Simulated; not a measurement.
# NiPt3: structure and electronic properties, part 2 of 2

Aim: for NiPt3, relax cell and atoms and repeat the electronic structure at other levels of theory.

unnamed code; DFT PBE, scalar-relativistic, plane waves, PAW. Steps at another level of theory say so in their titles or inputs.

## 4. The same geometry with HSE06

Contents of input.yaml:

```yaml
crystal:
  lattice:
    - [3.8773693356, 0.0, 0.0]
    - [0.0, 3.8773693356, 0.0]
    - [0.0, 0.0, 3.8773693356]
  atoms:
    - { symbol: Ni, position: [0.0, 0.0, 0.0], spin: 0.77 }
    - { symbol: Pt, position: [0.0, 0.5, 0.5], spin: 0.15 }
    - { symbol: Pt, position: [0.5, 0.0, 0.5], spin: 0.15 }
    - { symbol: Pt, position: [0.5, 0.5, 0.0], spin: 0.15 }
basis:
  ecutwfc: 420
kpoints:
  mp_grid: { grid: [8, 8, 8] }
  band_path:
    path:
      - [[0.0, 0.0, 0.0], [0.0, 0.5, 0.0], [0.5, 0.5, 0.0], [0.0, 0.0, 0.0], [0.5, 0.5, 0.5], [0.0, 0.5, 0.0]]
      - [[0.5, 0.5, 0.5], [0.5, 0.5, 0.0]]
    npoints: 4
hamiltonian:
  xc: hse06
scf:
  occupations: { method: gaussian, width: 0.1 }
output:
  forces: true
  stress: true
  eigenvalues: true
  populations: true
  dos: { projected: true, de: 0.02 }
  bader: false
  write_density: true
  write_potential: true
  elf: true
  volumetric_format: npy
magnetization:
  spin_polarized: true
```

On the command line:

```
$ dft run input.yaml --threads 2 --pin off --max-ram 5120MiB --backend cpu --events-out ev --progress --plain --runs-dir out
```

Standard output:

```text
[... 2 lines left out ...]
Warning: RAYON_NUM_THREADS=2 ignored (pool sized by the plan → 2); use --threads N
Engine: dft, aarch64-unknown-linux-gnu
Pseudopotentials: kind: paw
Pseudopotential: Ni, paw, valence charge 18, recommended cutoff 420 eV (normal), Ni.paw
Pseudopotential: Pt, paw, valence charge 18, recommended cutoff 420 eV (normal), Pt.paw
Functional definition: HSE06
  parameter a = 0.25
  parameter omega = 0.11/bohr
  exchange = pbe_x - a*pbe_x_sr(omega) + a*exact_x_sr(omega)
  correlation = pbe_c
Crystal: 4 atoms, lattice volume = 58.292 Å³
Basis set: ecut = 420 eV, 1141 PW (Γ), exchange–correlation on 54×54×54 points (8 copies of the dense FFT grid, shifted against one another)
Bands: 44, of which v1, the nominal top of the filled ones, is band 36 counted from 1 (35 counted from 0)
Symmetry: 48 space group operations
Space group: Pm-3m (ITA 221), of the structure as read, at distance tolerance 3.9e-5 Å
Magnetic group: BNS 221.92 (UNI 1594), of the structure as read, at distance tolerance 3.9e-5 Å
k-points: 35 of 512
Non-local potential: Ni, projectors of the file, l = 0: 3, l = 1: 2, l = 2: 3, l = 3: 1
Non-local potential: Pt, projectors of the file, l = 0: 3, l = 1: 2, l = 2: 2, l = 3: 1
PAW form: soft (Blöchl's): semilocal exchange-correlation on the pseudo side does not see the compensation charge
PAW frozen core: Ni, regenerated for the run's functional, and the local potential with it (the file was generated under x = pbe(κ = 0.804, μ = 0.2195149727645171), c = pbe(β = 0.06672455060314922))
PAW frozen core: Pt, regenerated for the run's functional, and the local potential with it (the file was generated under x = pbe(κ = 0.804, μ = 0.2195149727645171), c = pbe(β = 0.06672455060314922))
PAW one-centre angular grid: Ni, 590 points (default); XC on 96 Gauss nodes
PAW one-centre angular grid: Pt, 590 points (default); XC on 64 Gauss nodes
Initial density: superposition of atomic densities (chi_scale 0.1, normalization cell)
Starting moments: Σ|m| = 1.22 μB on 4 of 4 sites
Initial wavefunctions: pseudopotential atomic-orbital guess
Functional: x = pbe(κ = 0.804, μ = 0.2195149727645171), c = pbe(β = 0.06672455060314922), warm-up for x = pbe(κ = 0.804, μ = 0.2195149727645171) + 0.25 (exact − pbe) at short range (hse, ω = 0.20786987370883472 Å⁻¹), c = pbe(β = 0.06672455060314922); HSE06 as pw.x's `hse` composes it (authors' and Libxc's form: `xc: wpbeh`)
iter 1 solved again at ethr=5.34e-2 eV; its pass at ethr=1.00e-1 eV (dr2=3.84e1 eV) is discarded
SCF iter   1: F=—  HF=-43414.413395 eV  |F-HF|=—  |Δ(HF+E_count)|=         —  Δρ=1.58e-1 (↑9.43e-2 ↓1.58e-1)  dr2=3.86e1  dr2_m=9.30e-1  M=0.213 μB ∫|m|=0.238 μB  β_m=0.30  ethr=5.34e-2  ⟨swp⟩=2.1  Hψ=14492  notcnv=0
preconditioner: auto → Kerker (q_TF=auto, 2.826 Å⁻¹)  [metal: Δε(μ)=0.002 eV  Ē_g=8.969 eV  σ=0.100 eV  W_gap=0.01  n_scr=26 (ndim 8)  ℏωp=30.8 eV  f_vac=0.000  D(μ)=3.65/eV (n_scr^D=32)]
spin=Collinear: Kerker preconditioning applied to the charge; magnetization (m = ρ↑ − ρ↓) channel mixes plain (no charge-response kernel on spin).
SCF iter   2: F=—  HF=-43410.410389 eV  |F-HF|=—  |Δ(HF+E_count)|=    4.00e0  Δρ=8.37e-2 (↑5.29e-2 ↓8.37e-2)  dr2=5.88e0  dr2_m=1.52e-1  M=1.144 μB ∫|m|=1.162 μB  β_m=1.00  ethr=5.34e-2  ⟨swp⟩=3.0  Hψ=6464  notcnv=0
SCF iter   3: F=—  HF=-43409.789648 eV  |F-HF|=—  |Δ(HF+E_count)|=   6.21e-1  Δρ=8.30e-2 (↑3.28e-2 ↓8.30e-2)  dr2=8.18e0  dr2_m=6.92e-1  M=0.410 μB ∫|m|=0.479 μB  β_m=0.30  ethr=8.16e-3  ⟨swp⟩=3.0  Hψ=6846  notcnv=0
SCF iter   4: F=—  HF=-43409.565960 eV  |F-HF|=—  |Δ(HF+E_count)|=   2.24e-1  Δρ=1.27e-1 (↑5.64e-2 ↓1.27e-1)  dr2=1.68e1  dr2_m=7.68e-1  M=1.642 μB ∫|m|=1.675 μB  β_m=1.00  ethr=8.16e-3  ⟨swp⟩=3.3  Hψ=6607  notcnv=0
SCF iter   5: F=—  HF=-43408.919816 eV  |F-HF|=—  |Δ(HF+E_count)|=   6.46e-1  Δρ=7.53e-2 (↑2.13e-2 ↓7.53e-2)  dr2=2.18e0  dr2_m=1.15e0  M=0.749 μB ∫|m|=0.827 μB  β_m=0.30  ethr=8.16e-3  ⟨swp⟩=2.9  Hψ=6317  notcnv=0
iter 6 solved again at ethr=1.03e-4 eV; its pass at ethr=3.03e-3 eV (dr2=7.40e-2 eV) is discarded
SCF iter   6: F=—  HF=-43408.947729 eV  |F-HF|=—  |Δ(HF+E_count)|=   2.79e-2  Δρ=1.65e-2 (↑1.65e-2 ↓6.92e-3)  dr2=7.69e-2  dr2_m=6.78e-2  M=1.148 μB ∫|m|=1.220 μB  β_m=0.30  ethr=1.03e-4  ⟨swp⟩=2.9  Hψ=12246  notcnv=0  defer=1
SCF iter   7: F=—  HF=-43409.001418 eV  |F-HF|=—  |Δ(HF+E_count)|=   5.37e-2  Δρ=1.19e-2 (↑9.94e-3 ↓1.19e-2)  dr2=2.73e-3  dr2_m=6.33e-2  M=1.090 μB ∫|m|=1.169 μB  β_m=0.30  ethr=1.03e-4  ⟨swp⟩=2.5  Hψ=5687  notcnv=0  defer=1
SCF iter   8: F=—  HF=-43409.032518 eV  |F-HF|=—  |Δ(HF+E_count)|=   3.11e-2  Δρ=1.16e-2 (↑5.80e-3 ↓1.16e-2)  dr2=2.29e-2  dr2_m=4.00e-2  M=1.070 μB ∫|m|=1.153 μB  β_m=0.30  ethr=3.78e-6  ⟨swp⟩=3.5  Hψ=6824  notcnv=0  defer=2
[... 1 line left out ...]
spin-set hold released at iteration 8 (site moments contracting): the magnetisation degrees of freedom join the quasi-Newton model from the next iteration; the mixer history was flushed
[... 11 lines left out ...]
SCF 1 converged in 19 iterations: F = -43409.061428 eV  dr2 = 5.33e-12
[... 1 line left out ...]
Starting moments: Σ|m| = 1.22 μB on 4 of 4 sites; this step starts from the density that it was given
[... 1 line left out ...]
Functional: x = pbe(κ = 0.804, μ = 0.2195149727645171) + 0.25 (exact − pbe) at short range (hse, ω = 0.20786987370883472 Å⁻¹), c = pbe(β = 0.06672455060314922); HSE06 as pw.x's `hse` composes it (authors' and Libxc's form: `xc: wpbeh`)
Exchange kernel: α = 0.2500, screened, ω = 0.2079 Å⁻¹, Wigner–Seitz truncation, v(0) = 1046.9310 eV·Å³, q-mesh 8×8×8, nearest image of the exchange supercell L = 31.02 Å, pair-density grid 18×18×18, without the augmentation charges, whose exchange is taken in its separable form by FFT convolution over the k-point mesh (sized by the pseudopotential files, 25×25×25 at the most), smooth part of the exact exchange by density-matrix convolution
Frozen-core exchange: fock
[... 3 lines left out ...]
spin=Collinear: Kerker preconditioning applied to the charge; magnetization (m = ρ↑ − ρ↓) channel mixes plain (no charge-response kernel on spin).
[... 14 lines left out ...]
SCF 2 converged in 14 iterations: F = -43413.022458 eV  dr2 = 2.56e-9
hybrid outer 1: dexx = +1.522e-1 eV, tail = 5.63e-1 eV
Exchange kernel: α = 0.2500, screened, ω = 0.2079 Å⁻¹, Wigner–Seitz truncation, v(0) = 1046.9310 eV·Å³, q-mesh 8×8×8, nearest image of the exchange supercell L = 31.02 Å, pair-density grid 18×18×18, without the augmentation charges, whose exchange is taken in its separable form by FFT convolution over the k-point mesh (sized by the pseudopotential files, 25×25×25 at the most), smooth part of the exact exchange by density-matrix convolution
Frozen-core exchange: fock
[... 2 lines left out ...]
spin=Collinear: Kerker preconditioning applied to the charge; magnetization (m = ρ↑ − ρ↓) channel mixes plain (no charge-response kernel on spin).
[... 10 lines left out ...]
SCF 3 converged in 11 iterations: F = -43413.474177 eV  dr2 = 3.69e-9
  Residual-converged pass: ⟨swp⟩=3.0  Hψ=6035  notcnv=0  max |occ|·‖R‖ = 2.4e-6 eV (tolerance 2.4e-6 eV)  dr2=3.58e-9  dr2_m=2.53e-10  dr2_onsite=7.16e-10  max |Δocc| = 3.3e-11
hybrid outer 2: dexx = +5.566e-2 eV, tail = 2.45e-1 eV, first dr2_mag = 4.17e-1 eV (risen), magnetization grown 1.1965 times (not accepted), Δε = 6.47e-1 eV (about 1.01e0 eV left of the loop's levels)
Exchange kernel: α = 0.2500, screened, ω = 0.2079 Å⁻¹, Wigner–Seitz truncation, v(0) = 1046.9310 eV·Å³, q-mesh 8×8×8, nearest image of the exchange supercell L = 31.02 Å, pair-density grid 18×18×18, without the augmentation charges, whose exchange is taken in its separable form by FFT convolution over the k-point mesh (sized by the pseudopotential files, 25×25×25 at the most), smooth part of the exact exchange by density-matrix convolution
Frozen-core exchange: fock
[... 2 lines left out ...]
spin=Collinear: Kerker preconditioning applied to the charge; magnetization (m = ρ↑ − ρ↓) channel mixes plain (no charge-response kernel on spin).
[... 8 lines left out ...]
SCF 4 converged in 9 iterations: F = -43413.564159 eV  dr2 = 3.48e-9
  Residual-converged pass: ⟨swp⟩=3.3  Hψ=7638  notcnv=0  max |occ|·‖R‖ = 2.4e-6 eV (tolerance 2.4e-6 eV)  dr2=3.74e-9  dr2_m=4.00e-10  dr2_onsite=5.19e-9  max |Δocc| = 4.6e-10
hybrid outer 3: dexx = +2.152e-2 eV, tail = 7.49e-2 eV, magnetization grown 1.1003 times (not accepted), Δε = 4.42e-1 eV (about 6.04e-1 eV left of the loop's levels), ΔF = 1.26e-29 eV/Å (tail 1.55e-28)
Exchange kernel: α = 0.2500, screened, ω = 0.2079 Å⁻¹, Wigner–Seitz truncation, v(0) = 1046.9310 eV·Å³, q-mesh 8×8×8, nearest image of the exchange supercell L = 31.02 Å, pair-density grid 18×18×18, without the augmentation charges, whose exchange is taken in its separable form by FFT convolution over the k-point mesh (sized by the pseudopotential files, 25×25×25 at the most), smooth part of the exact exchange by density-matrix convolution
Frozen-core exchange: fock
[... 2 lines left out ...]
spin=Collinear: Kerker preconditioning applied to the charge; magnetization (m = ρ↑ − ρ↓) channel mixes plain (no charge-response kernel on spin).
[... 7 lines left out ...]
SCF 5 converged in 8 iterations: F = -43413.598357 eV  dr2 = 1.77e-9
  Residual-converged pass: ⟨swp⟩=2.0  Hψ=4921  notcnv=0  max |occ|·‖R‖ = 2.4e-6 eV (tolerance 2.4e-6 eV)  dr2=1.77e-9  dr2_m=5.39e-10  dr2_onsite=1.17e-9  max |Δocc| = 1.5e-12
hybrid outer 4: dexx = +7.861e-3 eV, tail = 2.51e-2 eV, magnetization grown 1.0522 times (not accepted), Δε = 2.53e-1 eV (about 3.93e-1 eV left of the loop's levels), ΔF = 1.35e-28 eV/Å (tail 1.58e-27)
Exchange kernel: α = 0.2500, screened, ω = 0.2079 Å⁻¹, Wigner–Seitz truncation, v(0) = 1046.9310 eV·Å³, q-mesh 8×8×8, nearest image of the exchange supercell L = 31.02 Å, pair-density grid 18×18×18, without the augmentation charges, whose exchange is taken in its separable form by FFT convolution over the k-point mesh (sized by the pseudopotential files, 25×25×25 at the most), smooth part of the exact exchange by density-matrix convolution
Frozen-core exchange: fock
[... 2 lines left out ...]
spin=Collinear: Kerker preconditioning applied to the charge; magnetization (m = ρ↑ − ρ↓) channel mixes plain (no charge-response kernel on spin).
[... 7 lines left out ...]
SCF 6 converged in 8 iterations: F = -43413.611539 eV  dr2 = 2.18e-9
  Residual-converged pass: ⟨swp⟩=3.2  Hψ=7054  notcnv=0  max |occ|·‖R‖ = 2.4e-6 eV (tolerance 2.4e-6 eV)  dr2=1.80e-9  dr2_m=2.18e-10  dr2_onsite=1.62e-10  max |Δocc| = 5.4e-10
hybrid outer 5: dexx = +3.882e-3 eV, tail = 1.07e-2 eV, magnetization grown 1.0292 times (not accepted), Δε = 1.48e-1 eV (about 2.31e-1 eV left of the loop's levels), ΔF = 1.39e-28 eV/Å (tail 1.59e-27)
Exchange kernel: α = 0.2500, screened, ω = 0.2079 Å⁻¹, Wigner–Seitz truncation, v(0) = 1046.9310 eV·Å³, q-mesh 8×8×8, nearest image of the exchange supercell L = 31.02 Å, pair-density grid 18×18×18, without the augmentation charges, whose exchange is taken in its separable form by FFT convolution over the k-point mesh (sized by the pseudopotential files, 25×25×25 at the most), smooth part of the exact exchange by density-matrix convolution
Frozen-core exchange: fock
[... 2 lines left out ...]
spin=Collinear: Kerker preconditioning applied to the charge; magnetization (m = ρ↑ − ρ↓) channel mixes plain (no charge-response kernel on spin).
[... 7 lines left out ...]
SCF 7 converged in 8 iterations: F = -43413.618355 eV  dr2 = 6.25e-11
  Residual-converged pass: ⟨swp⟩=3.0  Hψ=5025  notcnv=0  max |occ|·‖R‖ = 2.4e-6 eV (tolerance 2.4e-6 eV)  dr2=1.36e-10  dr2_m=3.96e-11  dr2_onsite=3.14e-10  max |Δocc| = 2.9e-11
hybrid outer 6: dexx = +2.247e-3 eV, tail = 7.10e-3 eV, magnetization grown 1.0174 times (not accepted), Δε = 8.73e-2 eV (about 1.62e-1 eV left of the loop's levels), ΔF = 8.41e-29 eV/Å (tail 1.07e-27)
Exchange kernel: α = 0.2500, screened, ω = 0.2079 Å⁻¹, Wigner–Seitz truncation, v(0) = 1046.9310 eV·Å³, q-mesh 8×8×8, nearest image of the exchange supercell L = 31.02 Å, pair-density grid 18×18×18, without the augmentation charges, whose exchange is taken in its separable form by FFT convolution over the k-point mesh (sized by the pseudopotential files, 25×25×25 at the most), smooth part of the exact exchange by density-matrix convolution
Frozen-core exchange: fock
[... 2 lines left out ...]
spin=Collinear: Kerker preconditioning applied to the charge; magnetization (m = ρ↑ − ρ↓) channel mixes plain (no charge-response kernel on spin).
[... 7 lines left out ...]
SCF 8 converged in 8 iterations: F = -43413.622196 eV  dr2 = 2.68e-9
  Residual-converged pass: ⟨swp⟩=2.6  Hψ=5407  notcnv=0  max |occ|·‖R‖ = 2.4e-6 eV (tolerance 2.4e-6 eV)  dr2=2.69e-9  dr2_m=7.90e-10  dr2_onsite=4.23e-9  max |Δocc| = 3.1e-11
hybrid outer 7: dexx = +1.074e-3 eV, tail = 3.86e-3 eV, magnetization grown 1.0105 times (not accepted), Δε = 5.55e-2 eV (about 1.55e-1 eV left of the loop's levels), ΔF = 6.31e-29 eV/Å (tail 6.45e-28)
Exchange kernel: α = 0.2500, screened, ω = 0.2079 Å⁻¹, Wigner–Seitz truncation, v(0) = 1046.9310 eV·Å³, q-mesh 8×8×8, nearest image of the exchange supercell L = 31.02 Å, pair-density grid 18×18×18, without the augmentation charges, whose exchange is taken in its separable form by FFT convolution over the k-point mesh (sized by the pseudopotential files, 25×25×25 at the most), smooth part of the exact exchange by density-matrix convolution
Frozen-core exchange: fock
[... 2 lines left out ...]
spin=Collinear: Kerker preconditioning applied to the charge; magnetization (m = ρ↑ − ρ↓) channel mixes plain (no charge-response kernel on spin).
[... 6 lines left out ...]
SCF 9 converged in 7 iterations: F = -43413.623913 eV  dr2 = 4.55e-9
  Residual-converged pass: ⟨swp⟩=2.4  Hψ=5264  notcnv=0  max |occ|·‖R‖ = 2.4e-6 eV (tolerance 2.4e-6 eV)  dr2=4.09e-9  dr2_m=5.12e-10  dr2_onsite=1.56e-9  max |Δocc| = 7.7e-12
hybrid outer 8: dexx = +3.712e-4 eV, tail = 9.95e-4 eV, magnetization grown 1.0060 times (not accepted), Δε = 3.96e-2 eV (about 6.87e-2 eV left of the loop's levels), ΔF = 7.15e-29 eV/Å (tail 5.47e-28)
Exchange kernel: α = 0.2500, screened, ω = 0.2079 Å⁻¹, Wigner–Seitz truncation, v(0) = 1046.9310 eV·Å³, q-mesh 8×8×8, nearest image of the exchange supercell L = 31.02 Å, pair-density grid 18×18×18, without the augmentation charges, whose exchange is taken in its separable form by FFT convolution over the k-point mesh (sized by the pseudopotential files, 25×25×25 at the most), smooth part of the exact exchange by density-matrix convolution
Frozen-core exchange: fock
[... 2 lines left out ...]
spin=Collinear: Kerker preconditioning applied to the charge; magnetization (m = ρ↑ − ρ↓) channel mixes plain (no charge-response kernel on spin).
[... 3 lines left out ...]
SCF 10 stopped early in 4 iterations: F = -43413.624643 eV  dr2 = 1.38e-5
hybrid outer 9: dexx = +2.420e-4 eV, tail = 1.22e-3 eV, Δε = 3.62e-2 eV (about 6.28e-2 eV left of the loop's levels)
Exchange kernel: α = 0.2500, screened, ω = 0.2079 Å⁻¹, Wigner–Seitz truncation, v(0) = 1046.9310 eV·Å³, q-mesh 8×8×8, nearest image of the exchange supercell L = 31.02 Å, pair-density grid 18×18×18, without the augmentation charges, whose exchange is taken in its separable form by FFT convolution over the k-point mesh (sized by the pseudopotential files, 25×25×25 at the most), smooth part of the exact exchange by density-matrix convolution
Frozen-core exchange: fock
[... 2 lines left out ...]
spin=Collinear: Kerker preconditioning applied to the charge; magnetization (m = ρ↑ − ρ↓) channel mixes plain (no charge-response kernel on spin).
[... 15 lines left out ...]
SCF 11 converged in 15 iterations: F = -43413.624705 eV  dr2 = 9.84e-11
  Residual-converged pass: ⟨swp⟩=1.8  Hψ=3232  notcnv=0  max |occ|·‖R‖ = 2.4e-6 eV (tolerance 2.4e-6 eV)  dr2=9.84e-11  dr2_m=5.49e-11  dr2_onsite=8.22e-11  max |Δocc| = 4.0e-13
hybrid outer 10: dexx = +3.045e-5 eV, tail = 2.88e-6 eV, magnetization grown 1.0073 times (not accepted), Δε = 1.20e-2 eV (about 4.94e-3 eV left of the loop's levels)
Exchange kernel: α = 0.2500, screened, ω = 0.2079 Å⁻¹, Wigner–Seitz truncation, v(0) = 1046.9310 eV·Å³, q-mesh 8×8×8, nearest image of the exchange supercell L = 31.02 Å, pair-density grid 18×18×18, without the augmentation charges, whose exchange is taken in its separable form by FFT convolution over the k-point mesh (sized by the pseudopotential files, 25×25×25 at the most), smooth part of the exact exchange by density-matrix convolution
Frozen-core exchange: fock
[... 2 lines left out ...]
spin=Collinear: Kerker preconditioning applied to the charge; magnetization (m = ρ↑ − ρ↓) channel mixes plain (no charge-response kernel on spin).
[... 1 line left out ...]
SCF 12 converged in 2 iterations: F = -43413.624706 eV  dr2 = 8.61e-10
  Residual-converged pass: ⟨swp⟩=1.9  Hψ=3498  notcnv=0  max |occ|·‖R‖ = 2.4e-6 eV (tolerance 2.4e-6 eV)  dr2=8.62e-10  dr2_m=3.32e-9  dr2_onsite=7.00e-10  max |Δocc| = 4.8e-13
hybrid outer 11: dexx = +4.001e-9 eV, tail = 1.00e-8 eV, Δε = 1.24e-4 eV (about 8.08e-5 eV left of the loop's levels), ΔF = 8.47e-29 eV/Å (tail 3.34e-29)
NSCF: frozen V_eff on 26 k-points
```

It took 30 min on 2 threads of Arm Neoverse V1, shared host.

It was stopped at the time limit.

## 5. Outcome

This closing draws on all 2 parts. Changes of volume or cell count from the first structure of part 1.

```
                                                               quantity                                                                      value
                                                           relaxed cell  a = 3.877 Å, b = 3.877 Å, c = 3.877 Å, α = 90.00°, β = 90.00°, γ = 90.00°
                                                   space group (0.01 Å)                                                            Pm-3m (No. 221)
                                                                 volume                                                              14.57 Å³/atom
formation energy (elements from runs with the same settings, not shown)                                                              -0.06 eV/atom
                                                           total moment                                                               1.07 μB/cell
```

The relaxed volume is 1.7 % larger than at the start. The runs treat Pt without spin-orbit coupling.
